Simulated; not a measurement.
# C₂H₆AlN: one molecule under many settings, part 2 of 2

Gaussian basis; the settings change from run to run.

**9. B97M-V/6-31G***

Set apart from the defaults: coordinates scaled by 0.96, high accuracy.

The input, in.yaml:

```yaml
crystal:
  periodic: [false, false, false]
  atoms:
    - {symbol: C, position_ang: [-0.075459, 0.207933, -1.414201]}
    - {symbol: C, position_ang: [-0.374181, -0.055657, -0.031914]}
    - {symbol: N, position_ang: [-1.544347, -0.275098, 0.267988]}
    - {symbol: Al, position_ang: [0.926566, -0.086744, 1.361127]}
    - {symbol: H, position_ang: [0.376774, 1.150774, -1.521283]}
    - {symbol: H, position_ang: [-0.947886, 0.172985, -1.994767]}
    - {symbol: H, position_ang: [0.616420, -0.492423, -1.782660]}
    - {symbol: H, position_ang: [-1.644648, -0.442692, 1.230548]}
    - {symbol: H, position_ang: [0.329530, -0.390684, 2.730920]}
    - {symbol: H, position_ang: [2.417008, 0.162455, 1.156930]}
basis:
  gaussian: {orbitals: "6-31G*"}
hamiltonian: {xc: {name: B97M-V}}
accuracy: high
output: {forces: true}
```

Command:

```bash
dft run in.yaml --threads 2 --pin off --events-out ev --progress --plain --max-ram 4352MiB
```

Log, shortened:

```text
Functional definition: B97M-V
  name "B97M-V"
  cite "Mardirossian & Head-Gordon, J. Chem. Phys. 142, 074111 (2015) doi:10.1063/1.4907719"
  cite "Becke, J. Chem. Phys. 107, 8554 (1997) doi:10.1063/1.475007"
  cite "Vydrov & Van Voorhis, J. Chem. Phys. 133, 244103 (2010) doi:10.1063/1.3521275"
  # Of w^i u^j: cxij and so on, Table III.
[...]
  gx(w, u) = cx00 + cx01*u + cx02*u^2 + (cx10 + cx11*u)*w
  gss(w, u) = css00 + css02*u^2 + css10*w + (css32*w^3 + css42*w^4)*u^2
  gos(w, u) = cos00 + cos01*u + cos03*u^3 + cos10*w + cos32*w^3*u^2
[...]
      + integral(e_c_pw_mod_opposite_spin*gos(b97_w_opposite, b97_u_opposite)) + vv10(b, c)
1784 factors; integrals over basis functions are off by at most 3.9e-9 eV
[...]
mean field -10254.95096167 eV, -376.8624967858 hartree, gradient 8.0e-8 eV, S^2 0.000000; 0 other end points of the search recorded, 0 dependent functions left out
[...]
Atom 0 at    -0.075459     0.207933    -1.414201 Å, force     0.148588     0.087165    -0.414626 eV/Å
Atom 1 at    -0.374181    -0.055657    -0.031914 Å, force     3.192347     0.479189    -0.062928 eV/Å
Atom 2 at    -1.544347    -0.275098     0.267988 Å, force    -4.476647    -0.573822    -0.520772 eV/Å
Atom 3 at     0.926566    -0.086744     1.361127 Å, force     0.465905     0.028697     0.251560 eV/Å
Atom 4 at     0.376774     1.150774    -1.521283 Å, force     0.740177     1.491065    -0.273471 eV/Å
Atom 5 at    -0.947886     0.172985    -1.994767 Å, force    -1.398211    -0.042206    -1.017443 eV/Å
Atom 6 at     0.616420    -0.492423    -1.782660 Å, force     1.113600    -1.068524    -0.680823 eV/Å
Atom 7 at    -1.644648    -0.442692     1.230548 Å, force    -0.383211    -0.364432     1.937581 eV/Å
Atom 8 at     0.329530    -0.390684     2.730920 Å, force    -0.388950    -0.195485     0.875183 eV/Å
Atom 9 at     2.417008     0.162455     1.156930 Å, force     0.986402     0.158352    -0.094260 eV/Å
Dipole moment:     0.255822     0.033089     0.028097 e Å
```

Run time: 41 s. Hardware: 2 threads of Arm Neoverse V1, shared host; peak memory 0.46 GiB.

Largest force 4.543 eV/Å, dipole 1.25 D.

**10. r2SCAN50/6-31G**

Set apart from the defaults: multiplicity 3, D4 dispersion.

The input, in.yaml:

```yaml
crystal:
  periodic: [false, false, false]
  atoms:
    - {symbol: C, position_ang: [-0.078603, 0.216597, -1.473126]}
    - {symbol: C, position_ang: [-0.389772, -0.057976, -0.033243]}
    - {symbol: N, position_ang: [-1.608695, -0.286560, 0.279154]}
    - {symbol: Al, position_ang: [0.965173, -0.090358, 1.417841]}
    - {symbol: H, position_ang: [0.392473, 1.198723, -1.584670]}
    - {symbol: H, position_ang: [-0.987381, 0.180192, -2.077882]}
    - {symbol: H, position_ang: [0.642105, -0.512941, -1.856937]}
    - {symbol: H, position_ang: [-1.713175, -0.461138, 1.281821]}
    - {symbol: H, position_ang: [0.343260, -0.406963, 2.844709]}
    - {symbol: H, position_ang: [2.517716, 0.169224, 1.205136]}
basis:
  gaussian: {orbitals: 6-31G}
magnetization: {spin_polarized: true, initial_magnetization: 2}
hamiltonian: {xc: {name: r2SCAN50}, dispersion: d4}
output: {forces: true}
```

The command is unchanged.

Log, shortened:

```text
Functional definition: r2SCAN50
  name "r2SCAN50"
  cite "Bursch, Neugebauer, Ehlert & Grimme, J. Chem. Phys. 156, 134105 (2022) doi:10.1063/5.0086040"
  cite "Furness, Kaplan, Ning, Perdew & Sun, J. Phys. Chem. Lett. 11, 8208 (2020) doi:10.1021/acs.jpclett.0c02405"
  cite "Furness, Kaplan, Ning, Perdew & Sun, J. Phys. Chem. Lett. 11, 9248 (2020) doi:10.1021/acs.jpclett.0c03077"
  parent r2scan
[...]
716 factors; integrals over basis functions are off by at most 2.2e-4 eV
[...]
mean field -10248.61288110 eV, -376.6295766211 hartree, gradient 2.2e-5 eV, S^2 2.016297; 2 other end points of the search recorded, 0 dependent functions left out
[...]
reference -10248.61289038 eV, -376.6295769621 hartree; 20, 18 occupied and 32, 34 virtual orbitals, 716 factors
Total energy: -10248.66866416 eV, -376.6316266106 hartree
Atom 0 at    -0.078603     0.216597    -1.473126 Å, force     0.939414     0.206191    -0.435309 eV/Å
Atom 1 at    -0.389772    -0.057976    -0.033243 Å, force     0.841730     0.433751    -1.959092 eV/Å
Atom 2 at    -1.608695    -0.286560     0.279154 Å, force     0.649481    -0.381052     3.001843 eV/Å
Atom 3 at     0.965173    -0.090358     1.417841 Å, force     0.035247    -0.007175     0.076312 eV/Å
Atom 4 at     0.392473     1.198723    -1.584670 Å, force    -0.250499    -0.265401    -0.048193 eV/Å
Atom 5 at    -0.987381     0.180192    -2.077882 Å, force     0.320856     0.018386     0.181057 eV/Å
Atom 6 at     0.642105    -0.512941    -1.856937 Å, force    -0.316206     0.186705     0.023542 eV/Å
Atom 7 at    -1.713175    -0.461138     1.281821 Å, force    -1.910438    -0.196692    -0.524193 eV/Å
Atom 8 at     0.343260    -0.406963     2.844709 Å, force    -0.237504    -0.037661     0.016951 eV/Å
Atom 9 at     2.517716     0.169224     1.205136 Å, force    -0.072081     0.042949    -0.332919 eV/Å
Dipole moment:    -0.263636     0.015452    -0.339596 e Å
```

Wall time 4.5 s (2 threads of Arm Neoverse V1, shared host).

Largest force 3.095 eV/Å, dipole 2.07 D, ⟨S²⟩ 2.016.

**11. The runs in one table**

```
                 level  charge  multiplicity  geometry  functions  energy (eV)   time
           PBE/cc-pVDZ       0             1   relaxed         90   -10249.101  1.6 s
    PBE-QIDH/6-31++G**      -1             2   relaxed        116   -10258.558   15 s
   wB97M-V/aug-cc-pVTZ      -1             2    shaken        326   -10254.853   73 s
      wPBEh/cc-pVTZ-DK       0             1   relaxed        208   -10265.824  4.2 s
      PBE0/aug-pcseg-2       0             1   relaxed        326   -10251.673   13 s
B2GP-PLYP/ANO-RCC-VTZP       0             1   relaxed        208   -10264.831   57 s
     SPW92/aug-pcseg-2      -1             2    shaken        326   -10105.188   13 s
         B97M-V/6-31G*       0             1    scaled         76   -10254.951   41 s
        r2SCAN50/6-31G       0             3   relaxed         52   -10248.669  4.5 s
```

**12. What came out**

This closing draws on all 2 parts.

| quantity | value |
| --- | --- |
| runs | 9 |
| quickest | PBE/cc-pVDZ, 1.6 s |
| slowest | wB97M-V/aug-cc-pVTZ, 73 s |
| spread of total energies, same state and geometry | 16.7 eV |
| dipole, same state and geometry | 1.16 to 1.75 D |

In words: Run time spans a factor of 47, from PBE/cc-pVDZ to wB97M-V/aug-cc-pVTZ. The jobs differ in tasks and options as well as level. Total energies at one charge and spin differ by 17 eV between levels, so only differences within one level mean anything. Some of these runs are scalar-relativistic and others not, which shifts the totals of all-electron atoms past neon by eV; core potentials, where a basis has them, take the core out of the total altogether. At the PBE0-D4/def2-TZVP geometry and in the same state, runs without warnings or point charges leave forces up to 1.35 eV/Å (PBE/cc-pVDZ), against 4.5 eV/Å where the atoms were moved. At that geometry and state the dipole changes by 52 % between the lowest and highest value.
